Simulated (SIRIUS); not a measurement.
Ga3Si: single point with PBEsol

The system is Ga3Si.

```xyz
4
Lattice="0.0000 3.3092 3.3092 3.3092 0.0000 3.3092 3.3092 3.3092 0.0000" Properties=species:S:1:pos:R:3 pbc="T T T"
Ga    3.3092    3.3092    3.3092
Ga    4.9638    4.9638    4.9638
Ga    1.6546    1.6546    1.6546
Si    0.0000    0.0000    0.0000
```

The cell comes from a database or a generator and needn't be the stable form of this composition.

```json
{
  "Program": "SIRIUS 7.12.0",
  "Task": "single point",
  "Functional": "PBEsol",
  "Potentials or basis": "all-electron FP-LAPW",
  "Cutoff": "167 eV",
  "Basis": "apw+lo standard",
  "k mesh": "7 × 7 × 7",
  "Occupations": "fermi-dirac, width 0.05 eV",
  "Spin": "no spin polarisation"
}
```

```json
{
  "Band gap on the k mesh": "none (metal or under the smearing width)",
  "All electrons inside the program's atomic spheres": "Ga 29.58; Si 12.21 (radii Ga 2.4, Si 2.29 bohr)"
}
```

Levels at points of the mesh, in eV from the Fermi level:
```csv
k point,band 33,band 34,band 35,band 36,band 37,band 38,band 39,band 40,band 41,band 42
"(0.00, 0.00, 0.00)",-3.46,-2.26,-1.14,-1.14,-1.14,-0.58,-0.58,-0.58,1.16,1.16
```

It took 99 s on 1 thread of Arm Neoverse V2, on a shared host, peak memory 0.62 GiB.
